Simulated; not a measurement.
# Be2Ag: candidate structures

Aim: relax 2 candidate structures of Be2Ag by the same steps and rank them by energy.

Method: DFT PBE, scalar-relativistic, plane waves, PAW.

**1. The starting structure**

Symmetry: Fd-3m, No. 227, cubic system. The conventional cell has a = 6.287 Å, b = 6.287 Å, c = 6.287 Å, α = 90.00°, β = 90.00°, γ = 90.00°. Be (site symmetry -3m) has 6 Be at 2.22 Å as nearest neighbours. Ag (site symmetry -43m) has 12 Be at 2.61 Å and 4 Ag at 2.72 Å as nearest neighbours.

As a file:

```cif
data_structure
_symmetry_space_group_name_H-M 'Fd-3m:1'
_symmetry_Int_Tables_number 227
_cell_length_a 6.2870
_cell_length_b 6.2870
_cell_length_c 6.2870
_cell_angle_alpha 90.000
_cell_angle_beta 90.000
_cell_angle_gamma 90.000
_cell_volume 248.50
loop_
_atom_site_label
_atom_site_type_symbol
_atom_site_symmetry_multiplicity
_atom_site_Wyckoff_symbol
_atom_site_fract_x
_atom_site_fract_y
_atom_site_fract_z
_atom_site_occupancy
Be1 Be 16 d 0.12500 0.62500 0.12500 1
Ag1 Ag 8 a 0.50000 0.00000 0.50000 1
```

This is candidate A: structure reported for this formula (Fd-3m, No. 227).

**2. Probe: one point at the start (candidate A)**

File input.yaml:

```yaml
crystal:
  lattice:
    - [0.0, 3.1435, 3.1435]
    - [3.1435, 0.0, 3.1435]
    - [3.1435, 3.1435, 0.0]
  atoms:
    - { symbol: Be, position: [0.125, 0.125, 0.125] }
    - { symbol: Be, position: [0.625, 0.125, 0.125] }
    - { symbol: Be, position: [0.125, 0.125, 0.625] }
    - { symbol: Be, position: [0.125, 0.625, 0.125] }
    - { symbol: Ag, position: [0.5, 0.5, 0.5] }
    - { symbol: Ag, position: [0.75, 0.75, 0.75] }
basis:
  ecutwfc: 420
kpoints:
  mp_grid: { grid: [6, 6, 6] }
hamiltonian:
  xc: pbe
scf:
  occupations: { method: gaussian, width: 0.1 }
  lower_state_search: "off"
output:
  forces: true
  stress: true
  eigenvalues: true
```

The run is started by

```console
$ dft run input.yaml --threads 1 --pin off --max-ram 2560MiB --backend cpu --events-out ev --progress --plain --runs-dir out
```

The log of the run (excerpt; [...] marks lines left out):

```text
Warning: RAYON_NUM_THREADS=1 ignored (pool sized by the plan → 1); use --threads N
[...]
Pseudopotentials: kind: paw
Pseudopotential: Be, paw, valence charge 2, recommended cutoff 420 eV (normal), Be.paw
Pseudopotential: Ag, paw, valence charge 19, recommended cutoff 420 eV (normal), Ag.paw
Functional definition: PBE
[...]
Crystal: 6 atoms, lattice volume = 62.126 Å³
Basis set: ecut = 420 eV, 1243 PW (Γ), exchange–correlation on 60×60×60 points (8 copies of the dense FFT grid, shifted against one another)
Bands: 29, of which v1, the nominal top of the filled ones, is band 23 counted from 1 (22 counted from 0)
Symmetry: 48 space group operations
Space group: Fd-3m (ITA 227), of the structure as read, at distance tolerance 4.0e-5 Å
[...]
SCF converged after 6 iterations
Free energy (F): -15551.964737 eV
[...]
E sigma→0 (E₀):  -15551.960887 eV
Entropy (-TS):   -0.007700 eV (-1.283 meV/atom)
Fermi energy:    14.071337 eV
[...]
--- Forces (eV/Å), atoms counted from 1 ---
  atom   1  Be    -0.00000000     0.00000000    -0.00000000
  atom   2  Be    -0.00000000    -0.00000000    -0.00000000
  atom   3  Be    -0.00000000     0.00000000    -0.00000000
  atom   4  Be    -0.00000000     0.00000000     0.00000000
  atom   5  Ag     0.00000000    -0.00000000    -0.00000000
  atom   6  Ag     0.00000000     0.00000000     0.00000000
[...]
--- Stress (GPa, compression-positive) ---
        8.068811       0.000000      -0.000000
       -0.000000       8.068811       0.000000
        0.000000       0.000000       8.068811
  P = ⅓ Tr σ = 8.0688 GPa (80.688 kbar)
--- Band table (eV; the first three rows and the last of 16) ---
[...]
```

Wall time 1.7 s (1 thread of Arm Neoverse V2, shared host); peak memory 0.31 GiB.

Read-out: pressure 8.1 GPa, largest force 0.00 eV/Å, gap on this mesh none (metal). With stress or forces this large, a rough relaxation on a coarse mesh goes ahead of the careful one.

**3. Rough relaxation on the coarse mesh (candidate A)**

Edit input.yaml of step 2 so:

```diff
@@ -25 +25,6 @@
   eigenvalues: true
+relax:
+  adjacent_minimum: "off"
+  f_tol: 0.04
+  max_steps: 70
+  cell: { stress_tol: 0.4 }
```

The run is started by

```console
$ dft run input.yaml --threads 1 --pin off --max-ram 2560MiB --backend cpu --events-out ev --progress --plain --runs-dir out
```

The log of the run:

```text
Warning: RAYON_NUM_THREADS=1 ignored (pool sized by the plan → 1); use --threads N
Engine: dft, aarch64-unknown-linux-gnu
Pseudopotentials: kind: paw
Pseudopotential: Be, paw, valence charge 2, recommended cutoff 420 eV (normal), Be.paw
Pseudopotential: Ag, paw, valence charge 19, recommended cutoff 420 eV (normal), Ag.paw
Functional definition: PBE
  parameter kappa = 0.804
  parameter beta = 0.06672455060314922
  exchange = pbe_x(kappa = kappa, mu = beta*pi^2/3)
  correlation = pbe_c(beta = beta)
Crystal: 6 atoms, lattice volume = 62.126 Å³
Basis set: ecut = 420 eV, 1243 PW (Γ), exchange–correlation on 60×60×60 points (8 copies of the dense FFT grid, shifted against one another)
Bands: 29, of which v1, the nominal top of the filled ones, is band 23 counted from 1 (22 counted from 0)
Symmetry: 48 space group operations
Space group: Fd-3m (ITA 227), of the structure as read, at distance tolerance 4.0e-5 Å
k-points: 16 of 216
Non-local potential: Be, projectors of the file, l = 0: 2, l = 1: 2, l = 2: 1
Non-local potential: Ag, projectors of the file, l = 0: 3, l = 1: 2, l = 2: 2, l = 3: 1
PAW form: soft (Blöchl's): semilocal exchange-correlation on the pseudo side does not see the compensation charge
PAW one-centre angular grid: Be, 110 points (default); XC on 64 Gauss nodes
PAW one-centre angular grid: Ag, 590 points (default); XC on 64 Gauss nodes
Initial density: superposition of atomic densities (neutral atoms: chi_scale 0, normalization atom), corrected by the library's trained network
Initial wavefunctions: pseudopotential atomic-orbital guess
Functional: x = pbe(κ = 0.804, μ = 0.2195149727645171), c = pbe(β = 0.06672455060314922)
SCF iter   1: F=—  HF=-15551.965798 eV  |F-HF|=—  |Δ(HF+E_count)|=         —  Δρ=2.20e-3  dr2=4.43e-3  ethr=1.77e-3  ⟨swp⟩=6.2  Hψ=2061  notcnv=0  defer=2
preconditioner: auto → Kerker (q_TF=auto, 2.595 Å⁻¹)  [metal: Δε(μ)=0.040 eV  Ē_g=9.752 eV  σ=0.100 eV  W_gap=0.22  n_scr=14 (ndim 8)  ℏωp=25.8 eV  f_vac=0.000  D(μ)=1.52/eV (n_scr^D=14)]
SCF iter   2: F=—  HF=-15551.964932 eV  |F-HF|=—  |Δ(HF+E_count)|=   8.66e-4  Δρ=8.14e-4  dr2=7.28e-4  ethr=9.63e-6  ⟨swp⟩=2.3  Hψ=805  notcnv=0  defer=3
SCF iter   3: F=—  HF=-15551.964769 eV  |F-HF|=—  |Δ(HF+E_count)|=   1.63e-4  Δρ=3.68e-4  dr2=1.58e-4  ethr=1.58e-6  ⟨swp⟩=1.7  Hψ=472  notcnv=0  defer=3
SCF iter   4: F=—  HF=-15551.964718 eV  |F-HF|=—  |Δ(HF+E_count)|=   5.11e-5  Δρ=6.89e-5  dr2=3.10e-6  ethr=3.43e-7  ⟨swp⟩=2.0  Hψ=677  notcnv=0  defer=3
SCF iter   5: F=—  HF=-15551.964737 eV  |F-HF|=—  |Δ(HF+E_count)|=   1.89e-5  Δρ=1.55e-5  dr2=1.39e-7  ethr=6.73e-9  ⟨swp⟩=2.0  Hψ=678  notcnv=0  defer=3
SCF iter   6: F=-15551.964737 eV  HF=-15551.964737 eV  |F-HF|=7.68e-10  |Δ(HF+E_count)|=   1.64e-8  Δρ=1.67e-6  dr2=1.76e-9  ethr=2.17e-10  ⟨swp⟩=7.2  Hψ=1835  notcnv=0
SCF 1 converged in 6 iterations: F = -15551.964737 eV  dr2 = 1.76e-9
relax step   1: F+E_penalty+E_count = -15551.96473691 eV  Δ(F+E_penalty+E_count) = +0.000e0 eV  max|allowed force component| = 1.850e-17 eV/Å  Δτ_max = 0.0000 Å  P = +8.069 GPa  Ω = 62.126 Å³  (6 SCF iters, dr2 threshold 1.00e-7 eV, accepted)
Crystal: 6 atoms, lattice volume = 65.746 Å³
Initial density: handed on by an earlier stage of this run
Initial wavefunctions: those handed on with the density
iter 1 solved again at ethr=4.66e-4 eV; its pass at ethr=3.10e-3 eV (dr2=2.14e-1 eV) is discarded
SCF iter   1: F=—  HF=-15552.110948 eV  |F-HF|=—  |Δ(HF+E_count)|=         —  Δρ=1.25e-2  dr2=2.16e-1  ethr=4.66e-4  ⟨swp⟩=1.2  Hψ=2209  notcnv=0
preconditioner: auto → Kerker (q_TF=auto, 2.571 Å⁻¹)  [metal: Δε(μ)=0.093 eV  Ē_g=9.528 eV  σ=0.100 eV  W_gap=0.43  n_scr=14 (ndim 8)  ℏωp=25.1 eV  f_vac=0.000  D(μ)=1.43/eV (n_scr^D=14)]
SCF iter   2: F=—  HF=-15552.063532 eV  |F-HF|=—  |Δ(HF+E_count)|=   4.74e-2  Δρ=4.98e-3  dr2=3.89e-2  ethr=4.66e-4  ⟨swp⟩=2.9  Hψ=755  notcnv=0
SCF iter   3: F=—  HF=-15552.052582 eV  |F-HF|=—  |Δ(HF+E_count)|=   1.10e-2  Δρ=2.42e-3  dr2=9.12e-3  ethr=8.45e-5  ⟨swp⟩=1.1  Hψ=577  notcnv=0
SCF iter   4: F=—  HF=-15552.049338 eV  |F-HF|=—  |Δ(HF+E_count)|=   3.24e-3  Δρ=4.41e-4  dr2=1.34e-4  ethr=1.98e-5  ⟨swp⟩=2.0  Hψ=668  notcnv=0
SCF iter   5: F=—  HF=-15552.049295 eV  |F-HF|=—  |Δ(HF+E_count)|=   4.35e-5  Δρ=1.22e-4  dr2=9.03e-6  ethr=2.90e-7  ⟨swp⟩=2.0  Hψ=675  notcnv=0
SCF iter   6: F=-15552.049293 eV  HF=-15552.049293 eV  |F-HF|=1.07e-7  |Δ(HF+E_count)|=   1.41e-6  Δρ=1.42e-5  dr2=1.71e-7  ethr=1.30e-9  ⟨swp⟩=6.8  Hψ=2116  notcnv=0
SCF 2 converged in 6 iterations: F = -15552.049293 eV  dr2 = 1.71e-7
relax step   2: F+E_penalty+E_count = -15552.04929322 eV  Δ(F+E_penalty+E_count) = -8.456e-2 eV  max|allowed force component| = 6.708e-17 eV/Å  Δτ_max = 0.0000 Å  P = -0.059 GPa  Ω = 65.746 Å³  energy of the carried Pulay correction = -1.444e-3 eV  (6 SCF iters, dr2 threshold 6.00e-7 eV, accepted)
Basis set: ecut = 420 eV, 1243 PW (Γ), exchange–correlation on 64×64×64 points (8 copies of the dense FFT grid, shifted against one another)
Initial wavefunctions: pseudopotential atomic-orbital guess (no wavefunctions were taken with the density)
iter 1 solved again at ethr=8.88e-9 eV; its pass at ethr=3.10e-3 eV (dr2=4.09e-6 eV) is discarded
SCF iter   1: F=—  HF=-15552.050692 eV  |F-HF|=—  |Δ(HF+E_count)|=         —  Δρ=1.44e-4  dr2=2.48e-6  ethr=8.88e-9  ⟨swp⟩=3.0  Hψ=3227  notcnv=0
preconditioner: auto → none  [insulator: Δε(μ)=0.265 eV  Ē_g=9.365 eV  σ=0.100 eV  W_gap=0.50  n_scr=14 (ndim 8)  ℏωp=25.1 eV  f_vac=0.000  D(μ)=1.55/eV (n_scr^D=14)  ε∞_Penn≈8.2]
SCF iter   2: F=—  HF=-15552.050744 eV  |F-HF|=—  |Δ(HF+E_count)|=   5.22e-5  Δρ=6.39e-5  dr2=3.72e-7  ethr=5.39e-9  ⟨swp⟩=3.0  Hψ=962  notcnv=0
SCF iter   3: F=—  HF=-15552.050746 eV  |F-HF|=—  |Δ(HF+E_count)|=   1.37e-6  Δρ=1.98e-5  dr2=3.57e-8  ethr=8.08e-10  ⟨swp⟩=2.2  Hψ=708  notcnv=0
iter 4 did not close the SCF: its close was put off for the readings that it lacked (scf_convergence_deferred on its scf_iter line)
SCF iter   4: F=-15552.050746 eV  HF=-15552.050746 eV  |F-HF|=9.77e-10  |Δ(HF+E_count)|=   1.54e-7  Δρ=1.61e-6  dr2=5.71e-10  ethr=7.76e-11  ⟨swp⟩=2.1  Hψ=721  notcnv=0
iter 5 did not close the SCF: its close was put off for the readings that it lacked (scf_convergence_deferred on its scf_iter line)
SCF iter   5: F=-15552.050746 eV  HF=-15552.050746 eV  |F-HF|=5.46e-12  |Δ(HF+E_count)|=   1.04e-9  Δρ=6.02e-8  dr2=4.98e-12  ethr=1.24e-12  ⟨swp⟩=2.1  Hψ=692  notcnv=0
SCF iter   6: F=-15552.050746 eV  HF=-15552.050746 eV  |F-HF|=3.64e-12  |Δ(HF+E_count)|=  1.82e-12  Δρ=1.28e-8  dr2=4.32e-14  ethr=1.00e-12  ⟨swp⟩=1.0  Hψ=992  notcnv=0
SCF 3 converged in 6 iterations: F = -15552.050746 eV  dr2 = 4.32e-14
relax step   3: F+E_penalty+E_count = -15552.05074589 eV  Δ(F+E_penalty+E_count) = -1.453e-3 eV  max|allowed force component| = 4.183e-17 eV/Å  Δτ_max = 0.0000 Å  P = -0.057 GPa  Ω = 65.746 Å³  stress off target by 5.75e-2 GPa  SCF on the basis re-selected at this cell (its energy is not comparable with the rows above)  (6 SCF iters)
basis re-selected at this cell: Δ(F+E_penalty+E_count) = -1.453e-3 eV, ΔP = +0.001 GPa vs the last step (what re-selecting the basis moved, of the pressure what is left beyond the Pulay correction that the steps carried, after the strain that the cell walked since its last selection, with what the two solves' SCF thresholds leave and, on support functions, any second-order correction that the steps lacked; it is no measure of the basis error at this ecutwfc). The dense FFT grid was sized anew with the basis: this SCF ran on 32×32×32 points, the steps before it on 30×30×30, so part of this shift can come from that change (see relax.cell in the input reference). This SCF's stress stands 5.75e-2 GPa from its target on what of the cell is left free (relax.cell.stress_tol is 4.00e-1 GPa) and its largest allowed force component is 4.18e-17 eV/Å (relax.f_tol is 4.00e-2 eV/Å): within both
SCF converged after 6 iterations
Free energy (F): -15552.050746 eV
Harris-Foulkes:  -15552.050746 eV  (|F-HF|=3.64e-12)
Internal energy: -15552.043006 eV  (E = F + TS)
E sigma→0 (E₀):  -15552.046876 eV
Entropy (-TS):   -0.007740 eV (-1.290 meV/atom)
Fermi energy:    13.073984 eV
--- Per-component energies (eV) ---
  E_band       = -593.851071
  E_kinetic    = 1131.163144
  E_local      = -6106.707190  (includes V_loc(G=0)·N_el)
  E_nonlocal   = 172.316865
  E_hartree    = 2791.568822
  E_xc         = -449.264544
  E_vxc        = -553.889828  (∫ρ·V_xc dr)
  E_paw        = -8036.870524  (= ΣΔE_a)
  E_vpaw       = -819.872327  (= ΣTr[D̂ρ^β])
  E_aug_tail   = 0.000613  (compensation charges beyond the density's cutoff)
  E_ewald      = -5054.250194
  E_smearing   = -0.007740  (= −TS)
  E_closure    = 0.000000  (closes the sum)
  Σ components = -15552.050746   (vs F -15552.050746, Δ=0.00e0)
--- Forces (eV/Å), atoms counted from 1 ---
  atom   1  Be    -0.00000000     0.00000000     0.00000000
  atom   2  Be    -0.00000000    -0.00000000     0.00000000
  atom   3  Be    -0.00000000     0.00000000     0.00000000
  atom   4  Be    -0.00000000     0.00000000     0.00000000
  atom   5  Ag     0.00000000    -0.00000000    -0.00000000
  atom   6  Ag    -0.00000000     0.00000000     0.00000000
  max |Σ_I F_I| component: 5.78e-18 eV/Å
--- Stress (GPa, compression-positive) ---
       -0.057459       0.000000      -0.000000
        0.000000      -0.057459       0.000000
        0.000000       0.000000      -0.057459
  P = ⅓ Tr σ = -0.0575 GPa (-0.575 kbar)
--- Band table (eV; the first three rows and the last of 16) ---
  k-point 0: bands = ["-79.8012", "-79.7809", "-43.2798", "-43.2798", "-43.2798", "-43.2065", "-43.2065", "-43.2065", "3.2828", "6.5732", "6.5732", "7.0527", "7.0527", "7.0527", "7.4963", "7.4963", "7.4963", "8.7466", "8.7466", "9.8600", "13.5911", "13.5911", "13.5911", "15.8070", "16.3966", "16.3966", "16.3966", "17.4190", "17.4190"]
  k-point 1: bands = ["-79.8002", "-79.7819", "-43.2814", "-43.2814", "-43.2785", "-43.2079", "-43.2048", "-43.2048", "3.5609", "6.5737", "6.5737", "6.9707", "7.1050", "7.1050", "7.2886", "7.5503", "7.5503", "8.7388", "8.7388", "9.9792", "11.9555", "13.3382", "13.3382", "16.0318", "16.0318", "16.1788", "16.9288", "16.9288", "18.0303"]
  k-point 2: bands = ["-79.7978", "-79.7843", "-43.2846", "-43.2846", "-43.2756", "-43.2110", "-43.2017", "-43.2017", "4.3426", "6.5246", "6.6122", "6.6122", "7.0525", "7.0525", "7.0573", "7.8497", "7.8497", "8.6873", "8.6873", "9.7541", "10.4240", "12.7325", "12.7325", "15.1815", "15.1815", "16.5123", "17.9067", "17.9067", "18.2990"]
  k-point 15: bands = ["-79.7910", "-79.7910", "-43.2923", "-43.2923", "-43.2433", "-43.2433", "-43.1941", "-43.1941", "5.6937", "5.6937", "6.8914", "6.8914", "7.1876", "7.1876", "7.5702", "7.5702", "8.6925", "8.6925", "8.8703", "8.8703", "9.2063", "9.2063", "12.8442", "12.8442", "17.1070", "17.1070", "19.6554", "19.6554", "20.6580"]
--- Relaxed structure (2 steps of the walk, 2 accepted, 1 SCFs on fresh bases) ---
  F+E_penalty+E_count = -15552.05074589 eV   max|allowed force component| = 4.183e-17 eV/Å   (the final SCF, on the basis selected at the relaxed cell)
  cell:  # Å, volume = 65.7465 Å³
    - [1.0509204817847151e-34, 3.2034220673763243, 3.2034220673763243]
    - [3.2034220673763243, 9.55382256167923e-35, 3.2034220673763243]
    - [3.2034220673763243, 3.2034220673763243, -2.0699948883638332e-34]
  atoms:
    - { symbol: Be, position: [0.12499999999999999, 0.12499999999999999, 0.12499999999999999] }
    - { symbol: Be, position: [0.6249999999999999, 0.125, 0.125] }
    - { symbol: Be, position: [0.12499999999999999, 0.12499999999999999, 0.6249999999999999] }
    - { symbol: Be, position: [0.125, 0.6249999999999999, 0.125] }
    - { symbol: Ag, position: [0.49999999999999994, 0.49999999999999994, 0.49999999999999994] }
    - { symbol: Ag, position: [0.7499999999999999, 0.7499999999999999, 0.7499999999999999] }
```

Run time: 6 s. Hardware: 1 thread of Arm Neoverse V2, shared host; peak memory 0.34 GiB.

Relaxation path:

| step | E - E(step 1) (eV/cell) | largest force component (eV/Å) | pressure (GPa) | volume (Å³) |
| --- | --- | --- | --- | --- |
| 1 | 0.0000 | 0.0000 | 8.07 | 62.13 |
| 2 | -0.0846 | 0.0000 | -0.06 | 65.75 |
| 3 | -0.0860 | 0.0000 | -0.06 | 65.75 |

Step 1 is the start. Step 3 repeats the geometry before it on a plane-wave basis chosen anew for that cell, so its energy need not be comparable with the rows above.

Lengths and angles in the start's conventional setting:

|  | before | after | change |
| --- | --- | --- | --- |
| a (Å) | 6.287 | 6.407 | +1.9 % |
| b (Å) | 6.287 | 6.407 | +1.9 % |
| c (Å) | 6.287 | 6.407 | +1.9 % |
| volume (Å³/atom) | 10.35 | 10.96 | +5.8 % |
| shortest distance (Å) | 2.223 | 2.265 | +1.9 % |
| space group (0.01 Å) | Fd-3m | Fd-3m | same |

Forces and stress were held to the start's 48 operations: a distortion of lower symmetry was not tested.

[end of part 1 of 4]
